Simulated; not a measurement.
# SnO₂ with one O vacancy: a line through a two-coordinate scan, part 2 of 3

Aim: follow the energy of SnO₂ with one O vacancy (11 atoms in the cell, cell charge +2) along one coordinate, shift of O6 across the path, along a normal, with the other held at path of O6 from its site (0) to the vacancy (1), 2.563 Å = 0.125.

DFT PBEsol, scalar-relativistic, plane waves, PAW. Earlier steps stand in the parts before.

## 4. Point (0.125, −0.450 Å)

The input, input.yaml:

```yaml
crystal:
  lattice:
    - [-4.0109999453, -4.0109999453, 0.0]
    - [-4.0109999453, 4.0109999453, 0.0]
    - [2.0054999726, 2.0054999726, -5.1227446976]
  atoms:
    - { symbol: Sn, position: [1.0, 0.75, 0.5] }
    - { symbol: Sn, position: [0.5, 0.25, 0.5] }
    - { symbol: Sn, position: [0.5, 0.5, 0.0] }
    - { symbol: Sn, position: [0.0, 0.0, 0.0] }
    - { symbol: O, position: [0.2029187784, 0.0, 0.4058375568] }
    - { symbol: O, position: [0.8546118643, 0.7536889817, 0.2018457652] }
    - { symbol: O, position: [0.2970812216, 0.25, 0.0941624432] }
    - { symbol: O, position: [0.2970812216, 0.5, 0.5941624432] }
    - { symbol: O, position: [0.7970812216, 0.0, 0.5941624432] }
    - { symbol: O, position: [0.2029187784, 0.75, 0.9058375568] }
    - { symbol: O, position: [0.7029187784, 0.25, 0.9058375568] }
total_charge: 2
basis:
  ecutwfc: 420
kpoints:
  mp_grid: { grid: [6, 4, 6] }
hamiltonian:
  xc: pbesol
  pseudopotentials: { kind: paw, paw: { folder: soft_1 } }
scf:
  occupations: { method: gaussian, width: 0.05 }
output:
  forces: true
  stress: true
  eigenvalues: true
  write_density: true
  write_potential: true
  elf: true
  volumetric_format: npy
```

Started as:

```bash
dft run input.yaml --threads 4 --pin off --max-ram 8192MiB --backend cpu --events-out ev --progress --plain --runs-dir out
```

Log:

```text
Warning: <dir> the record states the generating functional pbe (its physics header spells it `PBE`), which answers neither for hamiltonian.xc's functional nor for the pbesol family's — results may be inconsistent (PPs are generated against a specific XC)
Warning: <dir> the record states the generating functional pbe (its physics header spells it `PBE`), which answers neither for hamiltonian.xc's functional nor for the pbesol family's — results may be inconsistent (PPs are generated against a specific XC)
Warning: RAYON_NUM_THREADS=4 ignored (pool sized by the plan → 4); use --threads N
Engine: dft, x86_64-unknown-linux-gnu
Pseudopotentials: kind: paw
Pseudopotential: Sn, paw, valence charge 14, recommended cutoff 420 eV (normal), <dir>
Pseudopotential: O, paw, valence charge 6, recommended cutoff 420 eV (normal), <dir>
Functional definition: PBEsol
  exchange = pbesol_x
  correlation = pbesol_c
Crystal: 11 atoms, lattice volume = 164.831 Å³
Basis set: ecut = 420 eV, 3243 PW (Γ), exchange–correlation on 80×80×80 points (8 copies of the dense FFT grid, shifted against one another)
Bands: 59, of which v1, the nominal top of the filled ones, is band 48 counted from 1 (47 counted from 0)
Symmetry: 1 space group operations
Space group: P1 (ITA 1), of the structure as read, at distance tolerance 5.5e-5 Å
k-points: 76 of 144 (time reversal used)
Non-local potential: Sn, projectors of the file, l = 0: 2, l = 1: 2, l = 2: 2, l = 3: 1
Non-local potential: O, projectors of the file, l = 0: 2, l = 1: 2, l = 2: 1
PAW form: soft (Blöchl's): semilocal exchange-correlation on the pseudo side does not see the compensation charge
PAW frozen core: Sn, regenerated for the run's functional, and the local potential with it (the file was generated under x = pbe(κ = 0.804, μ = 0.2195149727645171), c = pbe(β = 0.06672455060314922))
PAW frozen core: O, regenerated for the run's functional, and the local potential with it (the file was generated under x = pbe(κ = 0.804, μ = 0.2195149727645171), c = pbe(β = 0.06672455060314922))
PAW one-centre angular grid: Sn, 590 points (default); XC on 64 Gauss nodes
PAW one-centre angular grid: O, 110 points (default); XC on 64 Gauss nodes
Initial density: superposition of atomic densities (chi_scale 0.1, normalization cell, long waves kept (reshape's long-wave potential 0.10 eV rms))
Initial wavefunctions: pseudopotential atomic-orbital guess
Functional: x = pbesol(κ = 0.804, μ = 0.12345679012345678), c = pbesol(β = 0.046)
SCF iter   1: F=—  HF=-27740.542559 eV  |F-HF|=—  |Δ(HF+E_count)|=         —  Δρ=1.04e-1  dr2=1.73e1  ethr=3.10e-3  ⟨swp⟩=6.0  Hψ=20180  notcnv=0  defer=44
preconditioner: auto → Resta (q_TF=auto, 2.493 Å⁻¹)  ε∞=3.0  [insulator: Δε(μ)=0.781 eV  Ē_g=19.800 eV  σ=0.050 eV  W_gap=1.00  n_scr=42 (ndim 8)  ℏωp=28.3 eV  f_vac=0.061  D(μ)=0.00/eV (n_scr^D=0)  ε∞_Penn≈3.0]
SCF iter   2: F=—  HF=-27735.359724 eV  |F-HF|=—  |Δ(HF+E_count)|=    5.18e0  Δρ=4.45e-2  dr2=2.68e0  ethr=3.10e-3  ⟨swp⟩=3.0  Hψ=9456  notcnv=0  defer=516
SCF iter   3: F=—  HF=-27734.544190 eV  |F-HF|=—  |Δ(HF+E_count)|=   8.16e-1  Δρ=1.97e-2  dr2=8.35e-1  ethr=2.79e-3  ⟨swp⟩=3.0  Hψ=7936  notcnv=0  defer=516
SCF iter   4: F=—  HF=-27734.349700 eV  |F-HF|=—  |Δ(HF+E_count)|=   1.94e-1  Δρ=1.16e-2  dr2=2.38e-1  ethr=8.70e-4  ⟨swp⟩=2.2  Hψ=6812  notcnv=0  defer=515
SCF iter   5: F=—  HF=-27734.321047 eV  |F-HF|=—  |Δ(HF+E_count)|=   2.87e-2  Δρ=4.43e-3  dr2=3.20e-2  ethr=2.48e-4  ⟨swp⟩=2.0  Hψ=5839  notcnv=0  defer=515
SCF iter   6: F=—  HF=-27734.326383 eV  |F-HF|=—  |Δ(HF+E_count)|=   5.34e-3  Δρ=1.60e-3  dr2=4.73e-3  ethr=3.34e-5  ⟨swp⟩=2.4  Hψ=7041  notcnv=0  defer=515
SCF iter   7: F=—  HF=-27734.330267 eV  |F-HF|=—  |Δ(HF+E_count)|=   3.88e-3  Δρ=1.32e-3  dr2=2.78e-3  ethr=4.93e-6  ⟨swp⟩=2.0  Hψ=5927  notcnv=0  defer=515
SCF iter   8: F=—  HF=-27734.331026 eV  |F-HF|=—  |Δ(HF+E_count)|=   7.59e-4  Δρ=2.46e-4  dr2=8.20e-5  ethr=2.90e-6  ⟨swp⟩=2.0  Hψ=5604  notcnv=0  defer=515
SCF iter   9: F=—  HF=-27734.331075 eV  |F-HF|=—  |Δ(HF+E_count)|=   4.87e-5  Δρ=1.87e-4  dr2=5.00e-5  ethr=8.54e-8  ⟨swp⟩=2.1  Hψ=6261  notcnv=0  defer=515
SCF iter  10: F=—  HF=-27734.331090 eV  |F-HF|=—  |Δ(HF+E_count)|=   1.50e-5  Δρ=6.59e-5  dr2=5.18e-6  ethr=5.21e-8  ⟨swp⟩=2.0  Hψ=5687  notcnv=0  defer=515
SCF iter  11: F=—  HF=-27734.331101 eV  |F-HF|=—  |Δ(HF+E_count)|=   1.14e-5  Δρ=1.49e-5  dr2=3.78e-7  ethr=5.40e-9  ⟨swp⟩=2.0  Hψ=5763  notcnv=0  defer=515
SCF iter  12: F=—  HF=-27734.331102 eV  |F-HF|=—  |Δ(HF+E_count)|=   9.49e-7  Δρ=1.06e-5  dr2=1.75e-7  ethr=1.04e-10  ⟨swp⟩=20.3  Hψ=40518  notcnv=0
SCF iter  13: F=-27734.331102 eV  HF=-27734.331102 eV  |F-HF|=2.02e-9  |Δ(HF+E_count)|=   3.07e-8  Δρ=5.09e-6  dr2=4.15e-8  ethr=1.04e-10  ⟨swp⟩=10.1  Hψ=30500  notcnv=0
SCF 1 converged in 13 iterations: F = -27734.331102 eV  dr2 = 4.15e-8
SCF converged after 13 iterations
Free energy (F): -27734.331102 eV
Harris-Foulkes:  -27734.331102 eV  (|F-HF|=2.02e-9)
Internal energy: -27734.330226 eV  (E = F + TS)
E sigma→0 (E₀):  -27734.330664 eV
Entropy (-TS):   -0.000876 eV (-0.080 meV/atom)
Fermi energy:    6.640619 eV
--- Per-component energies (eV) ---
  E_band       = -521.470588
  E_kinetic    = 1838.222208
  E_local      = -7904.953147  (includes V_loc(G=0)·N_el)
  E_nonlocal   = 957.996223
  E_hartree    = 3565.787199
  E_xc         = -971.130652
  E_vxc        = -928.316214  (∫ρ·V_xc dr)
  E_paw        = -18296.154981  (= ΣΔE_a)
  E_vpaw       = -1615.999558  (= ΣTr[D̂ρ^β])
  E_aug_tail   = 0.006800  (compensation charges beyond the density's cutoff)
  E_ewald      = -6925.490249
  E_core_change = 1.386374  (= ΣΔE_core)
  E_smearing   = -0.000876  (= −TS)
  E_closure    = 0.000000  (closes the sum)
  E_deformation_potential = 29.849473  (in the stress; not in F)
  Σ components = -27734.331102   (vs F -27734.331102, Δ=0.00e0)
--- Forces (eV/Å), atoms counted from 1 ---
  atom   1  Sn    -2.30055886    -0.13532348   -26.68792030
  atom   2  Sn     3.26149360     0.16315405    -0.24697295
  atom   3  Sn    -0.13397971    -0.14257717     2.12146072
  atom   4  Sn    -0.05626195     0.11500982    -0.89295243
  atom   5  O     -1.67050137    -0.01493625    -0.04307479
  atom   6  O      3.61400477     0.04561940    27.90095774
  atom   7  O     -2.47467731    -0.01097232    -1.17844393
  atom   8  O     -0.26961964    -0.63887102    -0.42601083
  atom   9  O      0.05271578     0.58324641    -0.45484954
  atom  10  O      0.25911766    -0.06655884     0.16813567
  atom  11  O     -0.28172741     0.10220791    -0.26031220
  max |Σ_I F_I| component: 1.72e-5 eV/Å
--- Stress (GPa, compression-positive) ---
        2.869673      -0.097716      -0.852513
       -0.097716       0.434947       0.027900
       -0.852513       0.027900      40.349096
  P = ⅓ Tr σ = 14.5512 GPa (145.512 kbar)
--- Band table (eV; the first three rows and the last of 76) ---
  k-point 0: bands = ["-16.6148", "-13.9705", "-13.9456", "-13.7388", "-13.5821", "-13.5539", "-13.5239", "-13.3503", "-13.3287", "-13.3086", "-13.2394", "-13.1463", "-13.1163", "-13.0956", "-13.0789", "-13.0261", "-12.9832", "-12.9568", "-12.9244", "-12.8482", "-11.5011", "-10.3672", "-9.9511", "-9.6886", "-9.5563", "-8.6128", "-8.2235", "-1.0629", "-0.6004", "0.8611", "1.6200", "1.8650", "2.6097", "2.7651", "2.8751", "3.0617", "3.9877", "4.1405", "4.3713", "4.6894", "4.8835", "5.2700", "5.5491", "5.5604", "5.8519", "6.0217", "6.0428", "6.5604", "6.6095", "10.1287", "11.1531", "11.6281", "12.9827", "13.3180", "13.9248", "14.6220", "15.2102", "16.2071", "16.5920"]
  k-point 1: bands = ["-16.6154", "-14.0300", "-13.9154", "-13.7134", "-13.6268", "-13.5532", "-13.4851", "-13.3657", "-13.3273", "-13.2767", "-13.2269", "-13.1463", "-13.1163", "-13.0934", "-13.0781", "-13.0208", "-12.9773", "-12.9587", "-12.9149", "-12.8493", "-11.4710", "-10.3987", "-9.9709", "-9.8587", "-9.5685", "-8.5441", "-8.1308", "-1.0623", "-0.6006", "0.9946", "1.4984", "1.7866", "2.5943", "2.8195", "3.0056", "3.1033", "3.9498", "4.1825", "4.3007", "4.6835", "4.8647", "5.1735", "5.4392", "5.5131", "5.7681", "5.9962", "6.0813", "6.6039", "7.0458", "9.9052", "11.2714", "11.6287", "12.9569", "13.4042", "13.8107", "14.4659", "15.2378", "15.5589", "16.3787"]
  k-point 2: bands = ["-16.6166", "-14.0749", "-13.9402", "-13.7166", "-13.5945", "-13.5484", "-13.4394", "-13.3670", "-13.3297", "-13.2709", "-13.2072", "-13.1423", "-13.1094", "-13.0923", "-13.0776", "-13.0151", "-12.9664", "-12.9584", "-12.8987", "-12.8499", "-11.3300", "-10.5935", "-10.1757", "-9.9293", "-9.5751", "-8.4230", "-7.9932", "-1.0614", "-0.6025", "1.3105", "1.3244", "1.6925", "2.4672", "2.8924", "3.0428", "3.4112", "3.7300", "4.0430", "4.4843", "4.5859", "4.8726", "5.0612", "5.3792", "5.4794", "5.6320", "5.9915", "6.1162", "6.5994", "7.8105", "9.4514", "11.3528", "11.6904", "12.8320", "13.4278", "13.7548", "14.2621", "15.0342", "15.1415", "16.4346"]
  k-point 75: bands = ["-16.6158", "-14.0439", "-13.8929", "-13.7111", "-13.5982", "-13.5753", "-13.4820", "-13.3818", "-13.3312", "-13.3020", "-13.2660", "-13.1625", "-13.1308", "-13.1047", "-13.0702", "-12.9977", "-12.9721", "-12.9610", "-12.9074", "-12.8490", "-10.6535", "-10.5868", "-10.2540", "-10.1530", "-9.8308", "-8.3661", "-8.1688", "-0.7062", "-0.0610", "0.7500", "1.2463", "1.5541", "1.9536", "3.0525", "3.3579", "3.4637", "3.5693", "3.9302", "4.2400", "4.8286", "5.1146", "5.1785", "5.5777", "5.6261", "5.6634", "5.7484", "5.9705", "6.2632", "8.4271", "9.3739", "10.8857", "11.4321", "13.0454", "13.4443", "14.2488", "14.6621", "15.1182", "15.7268", "15.9700"]
```

It took 25 s on 4 threads of Intel Xeon Platinum 8488C (Sapphire Rapids), shared host; peak memory 0.89 GiB.

Density in a lattice plane of the grid's cell (edges 5.67 and 5.86 Å, at 0.000 of the third edge), which holds Sn and O.

Ten even steps from ' ' (0.01 e/Å³) to '@' (12.91 e/Å³):
```
##==::                                    ::++##
--..                                      ::----
                                            ....
                                                
                                                
                                      ........  
                                    ::====--..  
                                  ::==**++--..  
                                ..::==++--..    
        ....::....              ....::....      
      ..--====::..                              
    ..--++**==::                                
    ..--==--::                                  
    ........                                    
                                                
                                                
  ....                                          
------::                                      ..
####++::                                    ::==
@@%%==..                                  ..==%%
```
Columns run along the first of these edges and rows up along the second, over one cell in 24 and 20 even steps from the bottom left corner. Atoms in the plane (fractional): Sn at (0.00, 0.00), O at (0.20, 0.41), O at (0.80, 0.59).

ELF in the same plane.

Values, 12 rows by 12 columns:
```
0.04 0.17 0.11 0.06 0.03 0.01 0.01 0.06 0.11 0.13 0.20 0.04
0.19 0.11 0.07 0.05 0.02 0.00 0.02 0.08 0.09 0.12 0.20 0.21
0.36 0.08 0.03 0.02 0.01 0.01 0.02 0.04 0.10 0.40 0.64 0.63
0.51 0.07 0.04 0.09 0.14 0.09 0.04 0.07 0.50 0.80 0.69 0.80
0.25 0.09 0.36 0.60 0.59 0.34 0.09 0.25 0.80 0.55 0.55 0.80
0.08 0.44 0.82 0.76 0.80 0.46 0.10 0.42 0.81 0.78 0.82 0.41
0.23 0.80 0.55 0.54 0.80 0.28 0.08 0.32 0.61 0.60 0.30 0.07
0.42 0.79 0.67 0.78 0.50 0.08 0.04 0.08 0.13 0.05 0.03 0.06
0.33 0.62 0.63 0.39 0.09 0.03 0.02 0.01 0.01 0.02 0.05 0.07
0.20 0.21 0.20 0.11 0.06 0.05 0.02 0.00 0.01 0.04 0.06 0.11
0.04 0.04 0.19 0.11 0.06 0.03 0.01 0.00 0.01 0.04 0.11 0.17
0.00 0.04 0.18 0.08 0.04 0.01 0.00 0.01 0.04 0.10 0.19 0.04
```
Columns run along the first of these edges and rows up along the second, over one cell in 12 and 12 even steps from the bottom left corner. Atoms in the plane (fractional): Sn at (0.00, 0.00), O at (0.20, 0.41), O at (0.80, 0.59).

Both are smooth fields of the valence electrons: close to the nuclei they are not physical.

Maxima of ELF outside the ion cores: 0.87 beside O, off the lines to its neighbours, 0.6 Å from O.

## 5. The run at (0.125, −0.225 Å)

input.yaml, as its differences from that of step 4:

```diff
@@ -11,3 +11,3 @@
     - { symbol: O, position: [0.2029187784, 0.0, 0.4058375568] }
-    - { symbol: O, position: [0.8546118643, 0.7536889817, 0.2018457652] }
+    - { symbol: O, position: [0.8199613903, 0.7362194909, 0.1674837988] }
     - { symbol: O, position: [0.2970812216, 0.25, 0.0941624432] }
```

Started as:

```bash
dft run input.yaml --threads 4 --pin off --max-ram 8192MiB --backend cpu --events-out ev --progress --plain --runs-dir out
```

Log, shortened:

```text
[...]
SCF converged after 12 iterations
Free energy (F): -27738.040385 eV
[...]
E sigma→0 (E₀):  -27738.040130 eV
Entropy (-TS):   -0.000511 eV (-0.046 meV/atom)
Fermi energy:    6.556504 eV
[...]
--- Forces (eV/Å), atoms counted from 1 ---
  atom   1  Sn    -3.45567254    -0.11127675   -10.44573429
  atom   2  Sn     3.17712337     0.13359514    -0.33879761
  atom   3  Sn     0.25170329    -0.09691682     2.37312382
[...]
  atom   5  O     -0.37185115    -0.00818739     0.44477303
  atom   6  O      2.77033872     0.03669521    10.28630785
  atom   7  O     -2.47212294    -0.01317725    -1.25263381
  atom   8  O     -0.21400344    -0.37672010    -0.19359816
[...]
--- Stress (GPa, compression-positive) ---
        1.885477      -0.106435       0.936595
       -0.106435      -0.547498      -0.003288
        0.936596      -0.003287      17.754550
  P = ⅓ Tr σ = 6.3642 GPa (63.642 kbar)
--- Band table (eV; the first three rows and the last of 76) ---
[...]
```

Run time: 19 s. Hardware: 4 threads of Intel Xeon Platinum 8488C (Sapphire Rapids), shared host; peak memory 0.89 GiB.

## 6. Point (0.125, 0.000 Å)

input.yaml, as its differences from that of step 5:

```diff
@@ -11,3 +11,3 @@
     - { symbol: O, position: [0.2029187784, 0.0, 0.4058375568] }
-    - { symbol: O, position: [0.8199613903, 0.7362194909, 0.1674837988] }
+    - { symbol: O, position: [0.7853109162, 0.71875, 0.1331218324] }
     - { symbol: O, position: [0.2970812216, 0.25, 0.0941624432] }
@@ -31,5 +31 @@
   eigenvalues: true
-  write_density: true
-  write_potential: true
-  elf: true
-  volumetric_format: npy
```

Started as:

```bash
dft run input.yaml --threads 4 --pin off --max-ram 8192MiB --backend cpu --events-out ev --progress --plain --runs-dir out
```

Log, shortened:

```text
[...]
SCF converged after 12 iterations
Free energy (F): -27739.052935 eV
[...]
E sigma→0 (E₀):  -27739.052920 eV
Entropy (-TS):   -0.000030 eV (-0.003 meV/atom)
Fermi energy:    6.491885 eV
[...]
--- Forces (eV/Å), atoms counted from 1 ---
  atom   1  Sn    -2.99364116    -0.10190748    -3.00575228
  atom   2  Sn     3.02841582     0.11772080    -0.41439546
  atom   3  Sn     2.80651686    -0.05452232     3.28516678
[...]
  atom   5  O      0.48917167    -0.00287550     0.78969212
  atom   6  O     -1.40648163     0.03121157     0.66991204
  atom   7  O     -2.42708886    -0.01585569    -1.30010369
  atom   8  O     -0.13033872    -0.16883043     0.08467631
[...]
--- Stress (GPa, compression-positive) ---
        5.396932      -0.117743       1.729703
       -0.117743      -0.867143      -0.021054
        1.729703      -0.021053       6.031426
  P = ⅓ Tr σ = 3.5204 GPa (35.204 kbar)
--- Band table (eV; the first three rows and the last of 76) ---
[...]
```

It took 15 s on 4 threads of Intel Xeon Platinum 8488C (Sapphire Rapids), shared host; peak memory 0.85 GiB.

## 7. Grid point (0.125, 0.225 Å)

input.yaml, as its differences from that of step 6:

```diff
@@ -11,3 +11,3 @@
     - { symbol: O, position: [0.2029187784, 0.0, 0.4058375568] }
-    - { symbol: O, position: [0.7853109162, 0.71875, 0.1331218324] }
+    - { symbol: O, position: [0.7506604422, 0.7012805091, 0.0987598661] }
     - { symbol: O, position: [0.2970812216, 0.25, 0.0941624432] }
@@ -31 +31,5 @@
   eigenvalues: true
+  write_density: true
+  write_potential: true
+  elf: true
+  volumetric_format: npy
```

Started as:

```bash
dft run input.yaml --threads 4 --pin off --max-ram 8192MiB --backend cpu --events-out ev --progress --plain --runs-dir out
```

Log, shortened:

```text
Warning: <dir> the record states the generating functional pbe (its physics header spells it `PBE`), which answers neither for hamiltonian.xc's functional nor for the pbesol family's — results may be inconsistent (PPs are generated against a specific XC)
[...]
Warning: RAYON_NUM_THREADS=4 ignored (pool sized by the plan → 4); use --threads N
[...]
[... 4 set-up lines as earlier in the session ...]
[...]
  atom   2  Sn     2.85821771     0.11888072    -0.46371598
  atom   3  Sn    10.46020549    -0.01088689     5.25515701
  atom   4  Sn     0.20140463     0.01310191    -0.28272097
  atom   5  O      1.04641581     0.00288834     1.01005543
  atom   6  O    -10.43268398     0.02931039    -5.14796015
  atom   7  O     -2.36114751    -0.02015570    -1.30821438
  atom   8  O     -0.01082012    -0.00584245     0.43884827
[...]
--- Stress (GPa, compression-positive) ---
       16.793025      -0.135029       4.076583
       -0.135029      -0.466295      -0.030375
        4.076583      -0.030375       1.935882
  P = ⅓ Tr σ = 6.0875 GPa (60.875 kbar)
--- Band table (eV; the first three rows and the last of 76) ---
[...]
```

Run time: 22 s. Hardware: 4 threads of Intel Xeon Platinum 8488C (Sapphire Rapids), shared host; peak memory 0.88 GiB.

[end of part 2 of 3]
